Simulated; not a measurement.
# P2W (021): surface energy and levels, part 2 of 2

The task, for P2W: compute energy, relaxation and work function or band edges of the (021) face.

DFT PBEsol, scalar-relativistic, plane waves, PAW. The steps go on from the part before.

## 5. All atoms of the slab relaxed

Input file input.yaml:

```yaml
crystal:
  lattice:
    - [3.149578018, 0.0, 0.0]
    - [-1.574789009, 7.4517204116, 0.0]
    - [0.0, 0.0, 28.9901388079]
  atoms:
    - { symbol: P, position: [0.7860242737, 0.5720485473, 0.2587086612] }
    - { symbol: W, position: [0.1691146071, 0.3382292142, 0.285458785] }
    - { symbol: W, position: [0.3835366769, 0.7670733539, 0.3017370159] }
    - { symbol: P, position: [0.0109447189, 0.0218894379, 0.3118560008] }
    - { symbol: P, position: [0.6738847132, 0.3477694265, 0.3516892026] }
    - { symbol: P, position: [0.8182912014, 0.6365824028, 0.3583296678] }
    - { symbol: P, position: [0.0070221368, 0.0140442736, 0.3863625515] }
    - { symbol: W, position: [0.3901124702, 0.7802249405, 0.4131126753] }
    - { symbol: W, position: [0.6045345401, 0.2090690801, 0.4293909062] }
    - { symbol: P, position: [0.2319425821, 0.4638851641, 0.4395098911] }
    - { symbol: P, position: [0.8948825764, 0.7897651527, 0.4793430929] }
    - { symbol: P, position: [0.0392890645, 0.078578129, 0.4859835582] }
    - { symbol: P, position: [0.2280199999, 0.4560399998, 0.5140164418] }
    - { symbol: W, position: [0.6111103333, 0.2222206667, 0.5407665656] }
    - { symbol: W, position: [0.8255324032, 0.6510648064, 0.5570447965] }
    - { symbol: P, position: [0.4529404452, 0.9058808904, 0.5671637814] }
    - { symbol: P, position: [0.1158804395, 0.231760879, 0.6069969832] }
    - { symbol: P, position: [0.2602869276, 0.5205738553, 0.6136374485] }
    - { symbol: P, position: [0.449017863, 0.8980357261, 0.6416703322] }
    - { symbol: W, position: [0.8321081965, 0.6642163929, 0.6684204559] }
    - { symbol: W, position: [0.0465302663, 0.0930605326, 0.6846986868] }
    - { symbol: P, position: [0.6739383083, 0.3478766166, 0.6948176717] }
    - { symbol: P, position: [0.3368783026, 0.6737566052, 0.7346508735] }
    - { symbol: P, position: [0.4812847908, 0.9625695815, 0.7412913388] }
basis:
  ecutwfc: 420
kpoints:
  mp_grid: { grid: [11, 5, 1] }
hamiltonian:
  xc: pbesol
scf:
  occupations: { method: gaussian, width: 0.1 }
output:
  forces: true
  eigenvalues: true
relax:
  adjacent_minimum: "off"
  f_tol: 0.02
  max_steps: 60
efield:
  axis: 3
  dipole_correction: true
```

Run with:

```bash
$ dft run input.yaml --threads 2 --pin off --max-ram 5120MiB --backend cpu --events-out ev --progress --plain --runs-dir out
```

The log of the run:

```text
Warning: crystal.symmetry: narrowed to the stabiliser of the k-point mesh — unitary ops 2 → 1; excluded 1 operation that carries a point of the 11×5×1 mesh (shift [0, 0, 0]) off the mesh (the run samples exactly the mesh kpoints.mp_grid names, as under crystal.symmetry.detect: false, and its converged state has the mesh's symmetry, not the crystal's; ε∞, the Born charges and the force constants of a linear response (`dielectric:` by the response, `phonons.method: dfpt`) are averaged over those of the crystal's operations that the state keeps within a tolerance, where `mesh_tensors`, `unaveraged_element` or `gamma_mean_max_change_ev_ang2` stands beside them; a row that `dielectric.field_direction` solves alone is averaged likewise, with nothing beside; a Γ-centred mesh of equal divisions is mapped onto itself by every operation and keeps the whole group, as does a half-shifted one under kpoints.further_shifts: images)
Warning: RAYON_NUM_THREADS=2 ignored (pool sized by the plan → 2); use --threads N
Engine: dft, x86_64-unknown-linux-gnu
Pseudopotentials: kind: paw
Pseudopotential: P, paw, valence charge 5, recommended cutoff 420 eV (normal), P.paw
Pseudopotential: W, paw, valence charge 14, recommended cutoff 420 eV (normal), W.paw
Functional definition: PBEsol
  exchange = pbesol_x
  correlation = pbesol_c
Crystal: 24 atoms, lattice volume = 680.392 Å³
Basis set: ecut = 420 eV, 13345 PW (Γ), exchange–correlation on 48×108×400 points (8 copies of the dense FFT grid, shifted against one another)
Bands: 120, of which v1, the nominal top of the filled ones, is band 96 counted from 1 (95 counted from 0)
Symmetry: 1 space group operations
k-points: 28 of 55 (time reversal used)
Non-local potential: P, projectors of the file, l = 0: 2, l = 1: 2, l = 2: 2
Non-local potential: W, projectors of the file, l = 0: 3, l = 1: 2, l = 2: 2, l = 3: 1
PAW form: soft (Blöchl's): semilocal exchange-correlation on the pseudo side does not see the compensation charge
PAW frozen core: P, regenerated for the run's functional, and the local potential with it (the file was generated under x = pbe(κ = 0.804, μ = 0.2195149727645171), c = pbe(β = 0.06672455060314922))
PAW frozen core: W, regenerated for the run's functional, and the local potential with it (the file was generated under x = pbe(κ = 0.804, μ = 0.2195149727645171), c = pbe(β = 0.06672455060314922))
PAW one-centre angular grid: P, 110 points (default); XC on 64 Gauss nodes
PAW one-centre angular grid: W, 590 points (default); XC on 64 Gauss nodes
Initial density: superposition of atomic densities (neutral atoms: chi_scale 0, normalization atom), corrected by the library's trained network
Initial wavefunctions: pseudopotential atomic-orbital guess
Functional: x = pbesol(κ = 0.804, μ = 0.12345679012345678), c = pbesol(β = 0.046)
SCF iter   1: F=—  HF=-93898.666459 eV  |F-HF|=—  |Δ(HF+E_count)|=         —  Δρ=6.75e-3  dr2=1.59e0  ethr=1.77e-3  p=-0.040 e·Å  D=-1.07e-2 V/Å  ΔV_dip=0.31 eV  dr2_dipole=6.04e-1  V_vac-E_F(+/−)=5.53/5.21 eV  ⟨swp⟩=9.1  Hψ=18819  notcnv=0  defer=8
efield: sawtooth ramp at fractional position 0.9500 (placed from the atoms, in the widest stretch of the axis that holds none; the zero of the levels goes with the place), width 0.1000; the density the first Hamiltonian is built on has a dipole p = -0.040 e·Å; the dipole correction subtracts the counter field D = -1.07e-2 V/Å, which shifts the + side's vacuum level by +0.31 eV against the − side's; the planar-averaged density in the ramp window peaks in size at 1.9e-5 e/Å³
preconditioner: auto → LDOS  [metal: Δε(μ)=0.009 eV  Ē_g=7.563 eV  σ=0.100 eV  W_gap=0.05  n_scr=112 (ndim 8)  ℏωp=16.1 eV  f_vac=0.430  D(μ)=11.72/eV (n_scr^D=56)  β→1.0]
SCF iter   2: F=—  HF=-93898.613257 eV  |F-HF|=—  |Δ(HF+E_count)|=   5.32e-2  Δρ=3.57e-3  dr2=2.35e-1  ethr=8.30e-4  p=-0.080 e·Å  D=-2.13e-2 V/Å  ΔV_dip=0.62 eV  dr2_dipole=2.63e-2  V_vac-E_F(+/−)=5.49/4.87 eV  ⟨swp⟩=2.9  Hψ=5502  notcnv=0  defer=451
SCF iter   3: F=—  HF=-93898.585096 eV  |F-HF|=—  |Δ(HF+E_count)|=   2.82e-2  Δρ=1.67e-3  dr2=7.59e-2  ethr=1.22e-4  p=-0.079 e·Å  D=-2.11e-2 V/Å  ΔV_dip=0.61 eV  dr2_dipole=1.11e-2  V_vac-E_F(+/−)=5.48/4.86 eV  ⟨swp⟩=2.0  Hψ=4786  notcnv=0  defer=451
SCF iter   4: F=—  HF=-93898.575792 eV  |F-HF|=—  |Δ(HF+E_count)|=   9.30e-3  Δρ=5.77e-4  dr2=1.32e-2  ethr=3.95e-5  p=-0.081 e·Å  D=-2.16e-2 V/Å  ΔV_dip=0.63 eV  dr2_dipole=3.01e-3  V_vac-E_F(+/−)=5.47/4.84 eV  ⟨swp⟩=2.8  Hψ=5133  notcnv=0  defer=451
SCF iter   5: F=—  HF=-93898.575225 eV  |F-HF|=—  |Δ(HF+E_count)|=   5.67e-4  Δρ=3.23e-4  dr2=3.56e-3  ethr=6.89e-6  p=-0.084 e·Å  D=-2.23e-2 V/Å  ΔV_dip=0.65 eV  dr2_dipole=6.68e-4  V_vac-E_F(+/−)=5.45/4.81 eV  ⟨swp⟩=2.3  Hψ=4546  notcnv=0  defer=451
SCF iter   6: F=—  HF=-93898.574121 eV  |F-HF|=—  |Δ(HF+E_count)|=   1.10e-3  Δρ=9.75e-5  dr2=2.45e-4  ethr=1.85e-6  p=-0.085 e·Å  D=-2.26e-2 V/Å  ΔV_dip=0.66 eV  dr2_dipole=5.65e-5  V_vac-E_F(+/−)=5.44/4.79 eV  ⟨swp⟩=2.0  Hψ=4789  notcnv=0  defer=172
SCF iter   7: F=—  HF=-93898.574109 eV  |F-HF|=—  |Δ(HF+E_count)|=   1.23e-5  Δρ=4.05e-5  dr2=3.49e-5  ethr=1.27e-7  p=-0.085 e·Å  D=-2.27e-2 V/Å  ΔV_dip=0.66 eV  dr2_dipole=5.52e-7  V_vac-E_F(+/−)=5.44/4.79 eV  ⟨swp⟩=2.0  Hψ=4499  notcnv=0  defer=172
SCF iter   8: F=-93898.574106 eV  HF=-93898.574110 eV  |F-HF|=4.68e-6  |Δ(HF+E_count)|=   1.36e-6  Δρ=1.67e-5  dr2=6.46e-6  ethr=5.21e-9  p=-0.085 e·Å  D=-2.27e-2 V/Å  ΔV_dip=0.66 eV  dr2_dipole=9.77e-8  V_vac-E_F(+/−)=5.44/4.78 eV  ⟨swp⟩=17.3  Hψ=18483  notcnv=0
SCF 1 converged in 8 iterations: F = -93898.574106 eV  dr2 = 6.46e-6
relax step   1: F+E_penalty+E_count = -93898.57410570 eV  Δ(F+E_penalty+E_count) = +0.000e0 eV  max|allowed force component| = 1.436e0 eV/Å  Δτ_max = 0.0000 Å  (8 SCF iters, dr2 threshold 1.00e-5 eV, accepted)
[... from here on, the SCF cycles and remarks between the steps are left out ...]
relax step   2: F+E_penalty+E_count = -93898.93162501 eV  Δ(F+E_penalty+E_count) = -3.575e-1 eV  max|allowed force component| = 7.697e-1 eV/Å  Δτ_max = 0.1938 Å  (7 SCF iters, dr2 threshold 1.00e-4 eV, accepted)
relax step   3: F+E_penalty+E_count = -93899.00032261 eV  Δ(F+E_penalty+E_count) = -6.870e-2 eV  max|allowed force component| = 1.947e-1 eV/Å  Δτ_max = 0.0764 Å  (6 SCF iters, dr2 threshold 3.70e-5 eV, accepted)
relax step   4: F+E_penalty+E_count = -93899.00535258 eV  Δ(F+E_penalty+E_count) = -5.030e-3 eV  max|allowed force component| = 8.840e-2 eV/Å  Δτ_max = 0.0578 Å  (7 SCF iters, dr2 threshold 2.43e-6 eV, accepted)
relax step   5: F+E_penalty+E_count = -93899.00845574 eV  Δ(F+E_penalty+E_count) = -3.103e-3 eV  max|allowed force component| = 5.299e-2 eV/Å  Δτ_max = 0.0297 Å  (7 SCF iters, dr2 threshold 5.00e-7 eV, accepted)
relax step   6: F+E_penalty+E_count = -93899.00891547 eV  Δ(F+E_penalty+E_count) = -4.597e-4 eV  max|allowed force component| = 2.560e-2 eV/Å  Δτ_max = 0.0076 Å  (6 SCF iters, dr2 threshold 5.79e-7 eV, accepted)
relax step   7: F+E_penalty+E_count = -93899.00899110 eV  Δ(F+E_penalty+E_count) = -7.562e-5 eV  max|allowed force component| = 6.558e-3 eV/Å  Δτ_max = 0.0039 Å  (6 SCF iters, accepted)
SCF converged after 6 iterations
Free energy (F): -93899.008991 eV
Harris-Foulkes:  -93899.008991 eV  (|F-HF|=1.31e-8)
Internal energy: -93898.956073 eV  (E = F + TS)
E sigma→0 (E₀):  -93898.982532 eV
Entropy (-TS):   -0.052918 eV (-2.205 meV/atom)
Fermi energy:    5.445524 eV
Dipole field:    D = -0.015456 V/Å  (p = -0.058115 e·Å, saw-weighted, corrected)
Work function:   Φ+ = 5.2582 eV   Φ− = 4.8101 eV
Levels:          The Fermi level and band energies are counted from a zero that moves with the ramp; work functions are not
--- Per-component energies (eV) ---
  E_band       = -2668.171803
  E_kinetic    = 4777.289441
  E_local      = -177475.849031  (includes V_loc(G=0)·N_el)
  E_nonlocal   = 567.896530
  E_hartree    = 86756.393670
  E_xc         = -3116.827240
  E_vxc        = -2905.217626  (∫ρ·V_xc dr)
  E_paw        = -76357.764296  (= ΣΔE_a)
  E_vpaw       = -1144.789493  (= ΣTr[D̂ρ^β])
  E_aug_tail   = -0.000434  (compensation charges beyond the density's cutoff)
  E_efield     = 0.000449  (sawtooth field / dipole correction)
  E_vefield    = -0.291770  (∫n·V_field dr)
  E_ewald      = 70947.392965
  E_core_change = 2.511875  (= ΣΔE_core)
  E_smearing   = -0.052918  (= −TS)
  E_closure    = 0.000000  (closes the sum)
  Σ components = -93899.008991   (vs F -93899.008991, Δ=0.00e0)
--- Forces (eV/Å), atoms counted from 1 ---
  atom   1  P     -0.00003587     0.00051213    -0.00655910
  atom   2  W     -0.00004078     0.00229030    -0.00220770
  atom   3  W      0.00020175     0.00247726     0.00431213
  atom   4  P     -0.00008476    -0.00225353     0.00067266
  atom   5  P     -0.00002667    -0.00061652    -0.00238420
  atom   6  P      0.00002466    -0.00033120     0.00370857
  atom   7  P     -0.00000770    -0.00048125     0.00401329
  atom   8  W      0.00030089    -0.00027905    -0.00064124
  atom   9  W     -0.00008521    -0.00205939     0.00129420
  atom  10  P      0.00002113     0.00030361    -0.00208838
  atom  11  P     -0.00009009     0.00045897    -0.00084479
  atom  12  P     -0.00000632    -0.00010322    -0.00000482
  atom  13  P      0.00003396    -0.00032813    -0.00058173
  atom  14  W     -0.00054229    -0.00019203     0.00032286
  atom  15  W     -0.00058053     0.00000142     0.00054489
  atom  16  P      0.00006426     0.00007913     0.00049565
  atom  17  P      0.00012042     0.00034301     0.00078585
  atom  18  P      0.00035170    -0.00007205    -0.00078820
  atom  19  P      0.00021010    -0.00023435    -0.00150659
  atom  20  W     -0.00020274     0.00074444    -0.00048100
  atom  21  W     -0.00211074    -0.00093441     0.00138588
  atom  22  P      0.00167304    -0.00066155     0.00003957
  atom  23  P      0.00000230     0.00087609     0.00092037
  atom  24  P      0.00080920     0.00045057    -0.00044167
  max |Σ_I F_I| component: 3.35e-5 eV/Å
--- Band table (eV; the first three rows and the last of 28) ---
  k-point 0: bands = ["-68.7089", "-68.5139", "-68.5008", "-68.4912", "-68.4291", "-68.4021", "-68.3951", "-68.1413", "-33.0351", "-32.9775", "-32.9364", "-32.9259", "-32.8327", "-32.8323", "-32.8033", "-32.7976", "-32.7755", "-32.7683", "-32.7646", "-32.7390", "-32.7370", "-32.7316", "-32.7291", "-32.7217", "-32.7186", "-32.6872", "-32.6575", "-32.6449", "-32.6322", "-32.5071", "-32.4176", "-32.3016", "-9.6942", "-9.2095", "-8.4785", "-7.7859", "-7.5093", "-7.3184", "-7.1441", "-6.2623", "-6.1923", "-5.8105", "-5.5423", "-5.1499", "-4.9105", "-4.6366", "-4.4334", "-3.9228", "-1.6323", "-1.5341", "-1.2699", "-0.8011", "-0.4740", "-0.3931", "-0.1754", "-0.1396", "-0.0621", "0.2192", "0.5281", "1.0068", "1.1258", "1.2597", "1.4038", "1.7062", "1.8467", "2.1336", "2.3574", "2.4606", "2.4881", "2.4974", "2.5876", "2.6840", "2.6970", "2.7157", "2.7416", "2.8922", "3.0425", "3.2083", "3.2715", "3.3621", "3.4756", "3.6545", "3.7614", "3.7759", "3.9583", "4.1226", "4.2984", "4.3755", "4.4928", "4.4934", "4.6523", "4.6833", "4.9100", "4.9260", "4.9956", "5.1911", "5.3792", "5.5401", "5.9443", "6.1214", "6.4147", "6.7090", "6.7584", "6.7724", "6.8785", "7.0980", "7.3860", "7.4254", "7.5420", "7.8217", "7.9847", "8.2129", "8.3012", "8.5549", "8.5800", "8.6591", "8.7232", "8.8844", "9.0438", "9.1484"]
[... 3 lines left out ...]
--- Relaxed structure (7 steps of the walk, 7 accepted, 0 SCFs on fresh bases) ---
  F+E_penalty+E_count = -93899.00899110 eV   max|allowed force component| = 6.558e-3 eV/Å
  atoms:
    - { symbol: P, position: [0.7905489232204269, 0.5810410512601454, 0.2600951881211251] }
    - { symbol: W, position: [0.17841345222765947, 0.3568760821367238, 0.2897084378693384] }
    - { symbol: W, position: [0.38348202620453864, 0.7669066277457481, 0.30720134327020676] }
    - { symbol: P, position: [0.015117222348859653, 0.030284171086122486, 0.3066923613265169] }
    - { symbol: P, position: [0.674529991737221, 0.3491124522396367, 0.35214247284700745] }
    - { symbol: P, position: [0.817209364782677, 0.6343497157627586, 0.3606831659113045] }
    - { symbol: P, position: [0.00801141727994872, 0.015861197715499775, 0.3832204653578365] }
    - { symbol: W, position: [0.3925390865981962, 0.7849695054771169, 0.4131458380837087] }
    - { symbol: W, position: [0.6039660084917895, 0.20791877450492724, 0.42907100657682756] }
    - { symbol: P, position: [0.23207636881442456, 0.4640422002162298, 0.43987241633357227] }
    - { symbol: P, position: [0.8950800018932052, 0.7900772757987047, 0.4792930794340194] }
    - { symbol: P, position: [0.03913977916982716, 0.07823178042423275, 0.48529763214662835] }
    - { symbol: P, position: [0.22802744325456792, 0.4559048490748793, 0.5142069412813643] }
    - { symbol: W, position: [0.6112263985956929, 0.22234545874868528, 0.540310920040773] }
    - { symbol: W, position: [0.825135964109162, 0.6502924067957175, 0.557501562474876] }
    - { symbol: P, position: [0.4528946874843127, 0.905660678874317, 0.5668307048413789] }
    - { symbol: P, position: [0.11714608432526692, 0.23419167350055378, 0.6065344895326895] }
    - { symbol: P, position: [0.2605367421766458, 0.5210446901919203, 0.6142325665953666] }
    - { symbol: P, position: [0.44961522653277974, 0.8994123820824311, 0.6411819787105943] }
    - { symbol: W, position: [0.8318452728882046, 0.663807328142788, 0.6698973963011841] }
    - { symbol: W, position: [0.046106664153797085, 0.09263874714487673, 0.6835554038878275] }
    - { symbol: P, position: [0.6704706364096356, 0.3410568031330768, 0.6911238108299345] }
    - { symbol: P, position: [0.32569508219120347, 0.6514326131091306, 0.7372342641890125] }
    - { symbol: P, position: [0.47429399265995675, 0.9487572099337765, 0.7376239384369057] }
```

Run time: 17 min. Hardware: 2 threads of Intel Xeon Platinum 8259CL at 2.50GHz (Skylake/Cascade Lake), shared host; peak memory 2.5 GiB.

Relaxation path:

```csv
step,energy from step 1 (eV/cell),largest force component (eV/Å)
1,0.0000,1.4356
2,-0.3575,0.7697
3,-0.4262,0.1947
4,-0.4312,0.0884
5,-0.4343,0.0530
6,-0.4348,0.0256
7,-0.4349,0.0066
```

Step 1 is the start.

This gives work function 5.26 eV (top face), 4.81 eV (bottom face); dipole along +c -0.058 e·Å per cell.

Plane-averaged electrostatic potential energy of an electron across the slab, counted from the Fermi level:

(z (Å), V (eV)): (1.74, 4.81), (2.32, 4.81), (2.90, 4.81), (3.19, 4.81), (3.77, 4.81), (4.35, 4.81), (4.93, 4.80), (5.51, 4.74), (5.80, 4.64), (6.38, 3.96), (6.96, 0.67), (7.54, -5.14), (8.12, -10.47), (8.41, -14.08), (8.99, -14.74), (9.57, -6.65), (10.15, -9.02), (10.73, -10.38), (11.02, -8.82), (11.60, -9.80), (12.18, -14.54), (12.76, -12.67), (13.34, -6.69), (13.63, -7.88), (14.21, -9.75), (14.78, -7.87), (15.36, -10.87), (15.65, -13.01), (16.23, -14.91), (16.81, -8.15), (17.39, -8.19), (17.97, -9.79), (18.26, -8.64), (18.84, -9.22), (19.42, -14.57), (20.00, -14.85), (20.58, -6.16), (20.87, -5.92), (21.45, -7.90), (22.03, -0.18), (22.61, 4.26), (23.19, 5.08), (23.48, 5.18), (24.06, 5.25), (24.64, 5.26), (25.22, 5.26), (25.80, 5.26), (26.09, 5.26), (26.67, 5.26), (27.25, 5.26)

## 6. Surface energy and levels of (021)

The surface energy is (E_slab − N·E_bulk) / 2A, with N = 24 atoms and A = 23.47 Å².

|  | as cut | relaxed |
| --- | --- | --- |
| surface energy, mean of both faces | 2.16 J/m² | 2.01 J/m² |
| work function | 5.44 eV (top face), 4.78 eV (bottom face) | 5.26 eV (top face), 4.81 eV (bottom face) |
| dipole along +c (e·Å/cell) | -0.085 | -0.058 |

How the layers moved (bottom to top):

```
plane  atoms  spacing to the next, as cut (Å)  relaxed (Å)  change (%)  rumpling (Å)
    1      P                            0.775        0.858       +10.7         0.000
    2      W                            0.472        0.507        +7.5         0.000
    3      W                            0.293       -0.015      -105.0         0.000
    4      P                            1.251        1.441       +15.2         0.000
    5     P2                            0.909        0.777       -14.5         0.248
    6      P                            0.775        0.868       +11.9         0.000
    7      W                            0.472        0.462        -2.2         0.000
    8      W                            0.293        0.313        +6.7         0.000
    9      P                            1.251        1.230        -1.7         0.000
   10     P2                            0.909        0.925        +1.8         0.174
   11      P                            0.775        0.757        -2.4         0.000
   12      W                            0.472        0.498        +5.6         0.000
   13      W                            0.293        0.270        -7.8         0.000
   14      P                            1.251        1.263        +0.9         0.000
   15     P2                            0.909        0.893        -1.8         0.223
   16      P                            0.775        0.832        +7.3         0.000
   17      W                            0.472        0.396       -16.1         0.000
   18      W                            0.293        0.219       -25.2         0.000
   19      P                            1.251        1.342        +7.3         0.000
   20     P2                                                                   0.011
```

## 7. What came out

This closing draws on all 2 parts.

| quantity | value |
| --- | --- |
| surface energy, (021), cut with P on top | 2.01 J/m² |
| work function, (021), cut with P on top | 5.26 eV (top face), 4.81 eV (bottom face) |

What this shows: The outermost spacing of (021) expands by 7.3 %, and relaxation gains 0.150 J/m² a face. Another spacing, gap 3 from the bottom, changes more, by -105.0 %. The runs treat W without spin-orbit coupling.
